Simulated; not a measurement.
# TiO: a line through a two-coordinate scan

Aim: follow the energy of TiO (P-62m, No. 189; 6 atoms in the cell) along one coordinate, c/a of the conventional cell at fixed volume, with the other held at shift of O4 along [1 1 0] = −0.178 Å.

Program: an electronic-structure code. Level of theory: DFT PBE+U, scalar-relativistic, plane waves, PAW. These are calculated values, not measurements.

41 further runs of the same task are left out: 1 for a known fault of the program, 40 set aside as unsound or not needed.

### Step 1. The structure to begin with

It takes space group P-62m (No. 189, hexagonal). The conventional cell has a = 5.064 Å, b = 5.064 Å, c = 2.910 Å, α = 90.00°, β = 90.00°, γ = 120.00°. Ti (site symmetry -6) has 6 O at 2.14 Å as nearest neighbours. Ti (site symmetry -62m) has 3 O at 1.98 Å as nearest neighbours. O (site symmetry m2m) is surrounded by 5 Ti at 1.98 to 2.14 Å.

Coordinates:

```xyz
6
Lattice="5.0645 0.0000 0.0000 -2.5322 4.3860 0.0000 0.0000 0.0000 2.9101" Properties=species:S:1:pos:R:3 pbc="T T T"
Ti    2.5322    1.4620    1.4550
Ti    0.0000    2.9240    1.4550
Ti    0.0000    0.0000    0.0000
O     1.5432    2.6729    0.0000
O     1.9781    0.0000    0.0000
O    -0.9891    1.7131    0.0000
```

It goes back to an entry of the Materials Project, which need not be the stable form.

This cell was relaxed beforehand with the same method: volume 10.77 Å³/atom, gap on the mesh none (metal).

### Step 2. What is varied

Atoms count from 1 in the order of the input.

The energy is mapped over a free internal coordinate and the cell.

First coordinate, shift of O4 along [1 1 0], its symmetry partners moved as symmetry demands (measured in the relaxed cell): 9 values from −0.237 Å. Second coordinate, c/a of the conventional cell at fixed volume: 9 values from 0.529 to 0.621.

Nothing else is relaxed (all other coordinates fixed). Energies count from the relaxed crystal. Points are written as (first, second).

### Step 3. The run at (−0.178 Å, 0.529)

File input.yaml:

```yaml
crystal:
  lattice:
    - [5.2073390263, 0.0, 0.0]
    - [-2.6036695132, 4.5096878829, 0.0]
    - [0.0, 0.0, 2.7525994093]
  atoms:
    - { symbol: Ti, position: [0.6666666667, 0.3333333333, 0.5] }
    - { symbol: Ti, position: [0.3333333333, 0.6666666667, 0.5] }
    - { symbol: Ti, position: [0.0, 0.0, 0.0] }
    - { symbol: O, position: [0.5743105356, 0.5743105356, 0.0] }
    - { symbol: O, position: [0.4256894644, 0.0, 0.0] }
    - { symbol: O, position: [0.0, 0.4256894644, 0.0] }
basis:
  ecutwfc: 520.0
kpoints:
  mp_grid: { grid: [9, 9, 14] }
hamiltonian:
  xc: pbe
  pseudopotentials: { kind: paw, paw: { folder: soft_1 } }
  hubbard: { sites: [{ species: Ti, l: d, u_eff: 4.0 }] }
scf:
  occupations: { method: gaussian, width: 0.15 }
output:
  forces: true
  stress: true
  eigenvalues: true
```

Run with:

```sh
$ dft run input.yaml --threads 4 --pin off --max-ram 8192MiB --backend cpu --events-out ev --progress --plain --runs-dir out
```

The program printed (excerpt; [...] marks lines left out):

```text
Warning: RAYON_NUM_THREADS=4 ignored (pool sized by the plan → 4); use --threads N
Ti: projections on atomic orbitals take those of the free atom [Ne] 3s2 3p6 3d2 4s2, of charge +0.00 (hamiltonian.pseudopotentials.projection_atoms); the dataset's partial waves leave at most 4.5e-7 of an orbital's norm unspanned inside its sphere
O: projections on atomic orbitals take those of the free atom [He] 2s2 2p4, of charge +0.00 (hamiltonian.pseudopotentials.projection_atoms); the dataset's partial waves leave at most 1.9e-8 of an orbital's norm unspanned inside its sphere
[...]
Pseudopotentials: kind: paw
Pseudopotential: Ti, paw, valence charge 12, recommended cutoff 420 eV (normal), <dir>
Pseudopotential: O, paw, valence charge 6, recommended cutoff 420 eV (normal), <dir>
Functional definition: PBE
[...]
Crystal: 6 atoms, lattice volume = 64.641 Å³
Basis set: ecut = 520 eV, 1727 PW (Γ), exchange–correlation on 80×80×48 points (8 copies of the dense FFT grid, shifted against one another)
Bands: 33, of which v1, the nominal top of the filled ones, is band 27 counted from 1 (26 counted from 0)
Symmetry: 12 space group operations
Space group: P-62m (ITA 189), of the structure as read, at distance tolerance 4.0e-5 Å
k-points: 96 of 1134 (time reversal used)
[...]
SCF iter   1: F=—  HF=-9197.925130 eV  |F-HF|=—  |Δ(HF+E_count)|=         —  Δρ=1.25e-1  dr2=2.17e1  ethr=3.10e-3  ⟨swp⟩=4.8  Hψ=10526  notcnv=0
[...]
SCF iter  12: F=-9197.097423 eV  HF=-9197.097423 eV  |F-HF|=2.24e-9  |Δ(HF+E_count)|=   9.08e-9  Δρ=2.44e-6  dr2=4.00e-9  ethr=1.85e-10  ⟨swp⟩=9.4  Hψ=12590  notcnv=0
[...]
SCF converged after 12 iterations
Free energy (F): -9197.097423 eV
[...]
E sigma→0 (E₀):  -9197.093660 eV
Entropy (-TS):   -0.007527 eV (-1.254 meV/atom)
Fermi energy:    15.540610 eV
[...]
--- Forces (eV/Å), atoms counted from 1 ---
  atom   1  Ti    -0.00000000     0.00000000     0.00000000
  atom   2  Ti    -0.00000000    -0.00000000     0.00000000
  atom   3  Ti    -0.00000000     0.00000000     0.00000000
  atom   4  O      0.67201236     1.16395955     0.00000000
  atom   5  O     -1.34402472    -0.00000000     0.00000000
  atom   6  O      0.67201236    -1.16395955     0.00000000
[...]
--- Stress (GPa, compression-positive) ---
       -5.920475       0.000000       0.000000
        0.000000      -5.920475       0.000000
        0.000000       0.000000      16.316292
  P = ⅓ Tr σ = 1.4918 GPa (14.918 kbar)
--- Band table (eV; the first three rows and the last of 96) ---
[...]
Occupation matrices written to <dir>
```

Run time: 12 s. Hardware: 4 threads of Arm Neoverse V1, shared host; peak memory 0.66 GiB.

Energy on the map's scale: 121 meV/atom.

### Step 4. Point (−0.178 Å, 0.540)

Edit input.yaml of step 3 so:

```diff
@@ -2,5 +2,5 @@
   lattice:
-    - [5.2073390263, 0.0, 0.0]
-    - [-2.6036695132, 4.5096878829, 0.0]
-    - [0.0, 0.0, 2.7525994093]
+    - [5.170114731, 0.0, 0.0]
+    - [-2.5850573655, 4.4774506975, 0.0]
+    - [0.0, 0.0, 2.7923789662]
   atoms:
```

Run with:

```sh
$ dft run input.yaml --threads 4 --pin off --max-ram 8192MiB --backend cpu --events-out ev --progress --plain --runs-dir out
```

The program printed (excerpt; [...] marks lines left out):

```text
Warning: RAYON_NUM_THREADS=4 ignored (pool sized by the plan → 4); use --threads N
Ti: projections on atomic orbitals take those of the free atom [Ne] 3s2 3p6 3d2 4s2, of charge +0.00 (hamiltonian.pseudopotentials.projection_atoms); the dataset's partial waves leave at most 4.5e-7 of an orbital's norm unspanned inside its sphere
O: projections on atomic orbitals take those of the free atom [He] 2s2 2p4, of charge +0.00 (hamiltonian.pseudopotentials.projection_atoms); the dataset's partial waves leave at most 1.9e-8 of an orbital's norm unspanned inside its sphere
[...]
[... 4 set-up lines as earlier in the session ...]
[...]
Crystal: 6 atoms, lattice volume = 64.641 Å³
[...]
SCF iter  12: F=-9197.210785 eV  HF=-9197.210785 eV  |F-HF|=5.75e-10  |Δ(HF+E_count)|=   8.11e-9  Δρ=1.78e-6  dr2=1.88e-9  ethr=1.85e-10  ⟨swp⟩=3.9  Hψ=8703  notcnv=0
[...]
SCF converged after 12 iterations
Free energy (F): -9197.210785 eV
[...]
E sigma→0 (E₀):  -9197.207573 eV
Entropy (-TS):   -0.006424 eV (-1.071 meV/atom)
Fermi energy:    15.520137 eV
[...]
--- Forces (eV/Å), atoms counted from 1 ---
  atom   1  Ti    -0.00000000    -0.00000000     0.00000000
  atom   2  Ti    -0.00000000     0.00000000     0.00000000
  atom   3  Ti    -0.00000000    -0.00000000     0.00000000
  atom   4  O      0.68604307     1.18826146     0.00000000
  atom   5  O     -1.37208615     0.00000000     0.00000000
  atom   6  O      0.68604307    -1.18826146     0.00000000
[...]
--- Stress (GPa, compression-positive) ---
       -5.096675       0.000000       0.000000
        0.000000      -5.096675       0.000000
       -0.000000      -0.000000      11.829703
  P = ⅓ Tr σ = 0.5455 GPa (5.455 kbar)
--- Band table (eV; the first three rows and the last of 96) ---
[...]
Occupation matrices written to <dir>
```

It took 13 s on 4 threads of Arm Neoverse V1, shared host; peak memory 0.66 GiB.

On the map this point reads 102 meV/atom.

### Step 5. Grid point (−0.178 Å, 0.552)

Edit input.yaml of step 4 so:

```diff
@@ -2,5 +2,5 @@
   lattice:
-    - [5.170114731, 0.0, 0.0]
-    - [-2.5850573655, 4.4774506975, 0.0]
-    - [0.0, 0.0, 2.7923789662]
+    - [5.1339324956, 0.0, 0.0]
+    - [-2.5669662478, 4.4461159625, 0.0]
+    - [0.0, 0.0, 2.8318771646]
   atoms:
@@ -26 +26,5 @@
   eigenvalues: true
+  write_density: true
+  write_potential: true
+  elf: true
+  volumetric_format: npy
```

Run with:

```sh
$ dft run input.yaml --threads 4 --pin off --max-ram 8192MiB --backend cpu --events-out ev --progress --plain --runs-dir out
```

The program printed:

```text
[... 38 lines left out ...]
SCF 1 converged in 11 iterations: F = -9197.292039 eV  dr2 = 4.04e-8
  Residual-converged pass: ⟨swp⟩=1.0  Hψ=3554  notcnv=0  max |occ|·‖R‖ = 7.1e-9 eV (tolerance 1.0e-8 eV)  dr2=4.04e-8  dr2_onsite=4.69e-9  max |Δocc| = 3.0e-11
SCF converged after 11 iterations
Free energy (F): -9197.292039 eV
Harris-Foulkes:  -9197.292039 eV  (|F-HF|=2.90e-8)
Internal energy: -9197.285644 eV  (E = F + TS)
E sigma→0 (E₀):  -9197.288841 eV
Entropy (-TS):   -0.006395 eV (-1.066 meV/atom)
Fermi energy:    15.499426 eV
--- Per-component energies (eV) ---
  E_band       = -404.422203
  E_kinetic    = 1348.547111
  E_local      = -3296.640806  (includes V_loc(G=0)·N_el)
  E_nonlocal   = 336.709540
  E_hartree    = 1280.017314
  E_xc         = -565.416080
  E_vxc        = -713.668511  (∫ρ·V_xc dr)
  E_hubbard    = 11.133228  (on-site DFT+U / exact-exchange correction)
  E_vhub       = 6.313163  (the Hubbard potential's part of the band-sum identity)
  E_paw        = -3611.851292  (= ΣΔE_a)
  E_vpaw       = -645.717857  (= ΣTr[D̂ρ^β])
  E_aug_tail   = 0.000540  (compensation charges beyond the density's cutoff)
  E_ewald      = -4699.785199
  E_smearing   = -0.006395  (= −TS)
  E_closure    = 0.000000  (closes the sum)
  Σ components = -9197.292039   (vs F -9197.292039, Δ=0.00e0)
--- Forces (eV/Å), atoms counted from 1 ---
  atom   1  Ti     0.00000000    -0.00000000     0.00000000
  atom   2  Ti     0.00000000     0.00000000     0.00000000
  atom   3  Ti    -0.00000000     0.00000000     0.00000000
  atom   4  O      0.69732318     1.20779918     0.00000000
  atom   5  O     -1.39464636     0.00000000     0.00000000
  atom   6  O      0.69732318    -1.20779918     0.00000000
  max |Σ_I F_I| component: 0.00e0 eV/Å
--- Stress (GPa, compression-positive) ---
       -4.178654      -0.000000       0.000000
        0.000000      -4.178654       0.000000
        0.000000       0.000000       7.597111
  P = ⅓ Tr σ = -0.2534 GPa (-2.534 kbar)
--- Band table (eV; the first three rows and the last of 96) ---
  k-point 0: bands = ["-43.6001", "-43.5422", "-43.0560", "-20.0557", "-20.0557", "-19.8004", "-19.8004", "-19.5673", "-19.4958", "-19.4775", "-19.4775", "-18.6637", "-6.3488", "-4.8236", "-4.8236", "6.0456", "7.8352", "7.8352", "9.2993", "9.2993", "9.6364", "10.1900", "10.1900", "10.2755", "12.0950", "14.1769", "15.1981", "15.1981", "16.2767", "16.5144", "16.5214", "16.5214", "16.5368"]
  k-point 1: bands = ["-43.5970", "-43.5394", "-43.0538", "-20.0493", "-20.0493", "-19.7957", "-19.7957", "-19.5999", "-19.5220", "-19.4764", "-19.4764", "-18.6850", "-6.2934", "-4.8272", "-4.8272", "6.1405", "7.8336", "7.8336", "9.2238", "9.2238", "9.6041", "10.0345", "10.1585", "10.1585", "12.3764", "14.3065", "15.1738", "15.1738", "16.3154", "16.5150", "16.5150", "16.5682", "16.5682"]
  k-point 2: bands = ["-43.5882", "-43.5315", "-43.0473", "-20.0313", "-20.0313", "-19.7825", "-19.7825", "-19.6903", "-19.5952", "-19.4734", "-19.4734", "-18.7445", "-6.1371", "-4.8380", "-4.8380", "6.4100", "7.8196", "7.8196", "9.0275", "9.0275", "9.1532", "9.9273", "10.0850", "10.0850", "12.9847", "14.6834", "15.0782", "15.0782", "16.4261", "16.4329", "16.4329", "16.6385", "16.6385"]
  k-point 95: bands = ["-43.5068", "-43.5068", "-43.0013", "-20.1110", "-20.1110", "-19.9581", "-19.8161", "-19.8161", "-19.6788", "-19.4516", "-19.4516", "-19.0796", "-4.9960", "-4.9789", "-4.9789", "7.3083", "7.3083", "7.9544", "7.9544", "7.9626", "8.3588", "8.8344", "10.0715", "10.0715", "14.2202", "14.2202", "14.2467", "16.6228", "16.6228", "16.8943", "17.2319", "17.2319", "17.3205"]
Occupation matrices written to <dir>
```

It took 14 s on 4 threads of Arm Neoverse V1, shared host; peak memory 0.66 GiB.

Density in a lattice plane of the grid's cell (edges 5.13 and 5.13 Å, at 0.000 of the third edge), which holds Ti and O.

Ten even steps from '0' (0.09 e/Å³) to '9' (12.14 e/Å³):
```
852000013553100000001368
420000012221000000001245
000000001100000000000111
000000000000000000000000
000000000000000000000000
000000000000001111000000
000000000000123431000000
000000000001256531000000
111100000001466420000000
343100000002343100000002
653100000001111000000024
642000000000000000000135
320000000000000000000134
100000000000000000000111
000000000000000000000000
000000000000000000000000
011100000000100000000000
454210000122210000000002
886310001355420000000025
985200012566310000000258
```
Columns run along the first of these edges and rows up along the second, over one cell in 24 and 20 even steps from the bottom left corner. Atoms in the plane (fractional): Ti at (0.00, 0.00), O at (0.57, 0.57), O at (0.43, 0.00), O at (1.00, 0.43).

ELF in the same plane.

Ten even steps from ' ' (0.03) to '@' (0.82):
```
%%@@%%==..==%%@@%%****%%@@%%**::      ..**%%@@%%
@@%%==....**@@@@@@@@@@@@%%++::        ::++%%@@@@
**::    ::**%%@@@@@@@@##==..    ....  ..--**####
        ..--++**##**==::  ..::==++==::....::::::
          ..::::--::....::==##%%@@%%**--..      
    ....    ..........--##@@@@@@@@@@%%**::      
::======--::........==##@@@@%%%%@@@@@@**::    ..
##%%%%%%##++::....--##@@@@**==**%%@@%%==..  ::==
@@@@@@@@@@**::....++@@@@%%====##@@%%++..  ::**%%
%%##%%@@@@**::  ::##@@@@%%##%%@@@@**::  ::##@@@@
==++%%@@%%==..  --##@@@@@@@@@@%%++::..::**@@@@##
==##@@@@**::    --++##%%%%%%**==::..::==%%@@%%++
%%@@@@##==..    ..--======--::......::**@@@@%%%%
@@@@**--..        ......  ..........::**%%@@@@@@
**--..                ..::::::::....::==##%%@@%%
....::::..      ..::==++####**==::  ..::==++==::
++######==..  ..==##%%@@@@@@%%**::    ......  ::
%%@@@@%%**::..==%%@@@@@@@@@@@@##--        ..==##
%%%%@@%%++..--##@@@@**++%%@@@@**::      ..++%%@@
**##@@##--::**@@@@**--==%%@@%%++..      ==%%@@##
```
Columns run along the first of these edges and rows up along the second, over one cell in 24 and 20 even steps from the bottom left corner. Atoms in the plane (fractional): Ti at (0.00, 0.00), O at (0.57, 0.57), O at (0.43, 0.00), O at (1.00, 0.43).

Both are smooth fields of the valence electrons: close to the nuclei they are not physical.

Outside the cores ELF peaks at 0.83 in the shell around O, 0.6 Å from O; 0.76 between the atoms, 1.8 Å from Ti.

Energy on the map's scale: 89 meV/atom.

### Step 6. Grid point (−0.178 Å, 0.563)

Edit input.yaml of step 5 so:

```diff
@@ -2,5 +2,5 @@
   lattice:
-    - [5.1339324956, 0.0, 0.0]
-    - [-2.5669662478, 4.4461159625, 0.0]
-    - [0.0, 0.0, 2.8318771646]
+    - [5.0987423184, 0.0, 0.0]
+    - [-2.5493711592, 4.415640375, 0.0]
+    - [0.0, 0.0, 2.8711017995]
   atoms:
@@ -26,5 +26 @@
   eigenvalues: true
-  write_density: true
-  write_potential: true
-  elf: true
-  volumetric_format: npy
```

Run with:

```sh
$ dft run input.yaml --threads 4 --pin off --max-ram 8192MiB --backend cpu --events-out ev --progress --plain --runs-dir out
```

The program printed (excerpt; [...] marks lines left out):

```text
Warning: RAYON_NUM_THREADS=4 ignored (pool sized by the plan → 4); use --threads N
Ti: projections on atomic orbitals take those of the free atom [Ne] 3s2 3p6 3d2 4s2, of charge +0.00 (hamiltonian.pseudopotentials.projection_atoms); the dataset's partial waves leave at most 4.5e-7 of an orbital's norm unspanned inside its sphere
O: projections on atomic orbitals take those of the free atom [He] 2s2 2p4, of charge +0.00 (hamiltonian.pseudopotentials.projection_atoms); the dataset's partial waves leave at most 1.9e-8 of an orbital's norm unspanned inside its sphere
[...]
[... 4 set-up lines as earlier in the session ...]
[...]
Crystal: 6 atoms, lattice volume = 64.641 Å³
[...]
SCF iter  11: F=-9197.343908 eV  HF=-9197.343908 eV  |F-HF|=1.48e-8  |Δ(HF+E_count)|=   3.29e-8  Δρ=5.97e-6  dr2=2.45e-8  ethr=1.85e-10  ⟨swp⟩=7.9  Hψ=13517  notcnv=0
[...]
SCF converged after 11 iterations
Free energy (F): -9197.343908 eV
[...]
E sigma→0 (E₀):  -9197.340426 eV
Entropy (-TS):   -0.006964 eV (-1.161 meV/atom)
Fermi energy:    15.466184 eV
[...]
--- Forces (eV/Å), atoms counted from 1 ---
  atom   1  Ti     0.00000000     0.00000000     0.00000000
  atom   2  Ti     0.00000000    -0.00000000     0.00000000
  atom   3  Ti    -0.00000000    -0.00000000     0.00000000
  atom   4  O      0.70482078     1.22078540     0.00000000
  atom   5  O     -1.40964156    -0.00000000     0.00000000
  atom   6  O      0.70482078    -1.22078540     0.00000000
[...]
--- Stress (GPa, compression-positive) ---
       -3.229634      -0.000000       0.000000
       -0.000000      -3.229634       0.000000
        0.000000       0.000000       3.739425
  P = ⅓ Tr σ = -0.9066 GPa (-9.066 kbar)
--- Band table (eV; the first three rows and the last of 96) ---
[...]
Occupation matrices written to <dir>
```

It took 12 s on 4 threads of Arm Neoverse V1, shared host; peak memory 0.66 GiB.

On the map this point reads 80 meV/atom.

### Step 7. Changed: hubbard.sites [{species: Ti, l: d, u_eff: 6.0}], hubbard.double_counting fll

Edit input.yaml of step 6 so:

```diff
@@ -19,3 +19,3 @@
   pseudopotentials: { kind: paw, paw: { folder: soft_1 } }
-  hubbard: { sites: [{ species: Ti, l: d, u_eff: 4.0 }] }
+  hubbard: { sites: [{ species: Ti, l: d, u_eff: 6.0 }], double_counting: fll }
 scf:
@@ -24,3 +24,3 @@
   forces: true
+  eigenvalues: true
   stress: true
-  eigenvalues: true
```

Run with:

```sh
$ dft run input.yaml --threads 4 --pin off --max-ram 8192MiB --backend cpu --events-out ev --progress --plain --runs-dir out
```

The program printed (excerpt; [...] marks lines left out):

```text
Warning: RAYON_NUM_THREADS=4 ignored (pool sized by the plan → 4); use --threads N
Ti: projections on atomic orbitals take those of the free atom [Ne] 3s2 3p6 3d2 4s2, of charge +0.00 (hamiltonian.pseudopotentials.projection_atoms); the dataset's partial waves leave at most 4.5e-7 of an orbital's norm unspanned inside its sphere
O: projections on atomic orbitals take those of the free atom [He] 2s2 2p4, of charge +0.00 (hamiltonian.pseudopotentials.projection_atoms); the dataset's partial waves leave at most 1.9e-8 of an orbital's norm unspanned inside its sphere
[...]
[... 4 set-up lines as earlier in the session ...]
[...]
Crystal: 6 atoms, lattice volume = 64.641 Å³
[...]
SCF iter  15: F=-9191.915873 eV  HF=-9191.915873 eV  |F-HF|=1.06e-8  |Δ(HF+E_count)|=   6.08e-9  Δρ=3.33e-6  dr2=1.17e-8  ethr=1.85e-10  ⟨swp⟩=8.8  Hψ=12490  notcnv=0
[...]
SCF converged after 15 iterations
Free energy (F): -9191.915873 eV
[...]
E sigma→0 (E₀):  -9191.913190 eV
Entropy (-TS):   -0.005365 eV (-0.894 meV/atom)
Fermi energy:    15.627408 eV
[...]
--- Forces (eV/Å), atoms counted from 1 ---
  atom   1  Ti     0.00000000     0.00000000     0.00000000
  atom   2  Ti    -0.00000000    -0.00000000     0.00000000
  atom   3  Ti    -0.00000000     0.00000000     0.00000000
  atom   4  O      0.70149282     1.21502120     0.00000000
  atom   5  O     -1.40298563    -0.00000000     0.00000000
  atom   6  O      0.70149282    -1.21502120     0.00000000
[...]
--- Stress (GPa, compression-positive) ---
        2.851918      -0.000000       0.000000
       -0.000000       2.851918       0.000000
        0.000000       0.000000       8.493410
  P = ⅓ Tr σ = 4.7324 GPa (47.324 kbar)
--- Band table (eV; the first three rows and the last of 96) ---
[...]
Occupation matrices written to <dir>
```

It took 14 s on 4 threads of Arm Neoverse V1, shared host; peak memory 0.66 GiB.

| run | ending | energy change | pressure (GPa) | gap (eV) | force (eV/Å) | cycles | time |
| --- | --- | --- | --- | --- | --- | --- | --- |
| step 6 | converged | 0 | -0.9 | 0.00 | 1.41 | 11 | 12 s |
| variant | converged | +904.7 meV/atom (U changed: no physical gain or loss) | 4.7 | 0.00 | 1.40 | 15 | 14 s |

Changing the Hubbard U moves the energy by +904.7 meV/atom, and the pressure goes from -0.9 to 4.7 GPa. The U term adds an energy of its own, so the shift says nothing about which run is better. Cost: 15 SCF cycles against 11.

### Step 8. Grid point (−0.178 Å, 0.575)

Edit input.yaml of step 6 so:

```diff
@@ -2,5 +2,5 @@
   lattice:
-    - [5.0987423184, 0.0, 0.0]
-    - [-2.5493711592, 4.415640375, 0.0]
-    - [0.0, 0.0, 2.8711017995]
+    - [5.0644955631, 0.0, 0.0]
+    - [-2.5322477816, 4.385981815, 0.0]
+    - [0.0, 0.0, 2.9100625866]
   atoms:
```

Run with:

```sh
$ dft run input.yaml --threads 4 --pin off --max-ram 8192MiB --backend cpu --events-out ev --progress --plain --runs-dir out
```

The program printed (excerpt; [...] marks lines left out):

```text
[...]
SCF converged after 11 iterations
Free energy (F): -9197.369699 eV
[...]
E sigma→0 (E₀):  -9197.366222 eV
Entropy (-TS):   -0.006952 eV (-1.159 meV/atom)
Fermi energy:    15.416829 eV
[...]
--- Forces (eV/Å), atoms counted from 1 ---
  atom   1  Ti     0.00000000     0.00000000     0.00000000
  atom   2  Ti    -0.00000000    -0.00000000     0.00000000
  atom   3  Ti     0.00000000     0.00000000     0.00000000
  atom   4  O      0.70871047     1.22752254     0.00000000
  atom   5  O     -1.41742093    -0.00000000    -0.00000000
  atom   6  O      0.70871047    -1.22752254     0.00000000
[...]
--- Stress (GPa, compression-positive) ---
       -2.284188       0.000000       0.000000
        0.000000      -2.284188       0.000000
        0.000000      -0.000000       0.271355
  P = ⅓ Tr σ = -1.4323 GPa (-14.323 kbar)
--- Band table (eV; the first three rows and the last of 96) ---
[...]
Occupation matrices written to <dir>
```

Run time: 12 s. Hardware: 4 threads of Arm Neoverse V1, shared host; peak memory 0.66 GiB.

That is 76 meV/atom from the zero.

(Part 1 of 2 ends here.)
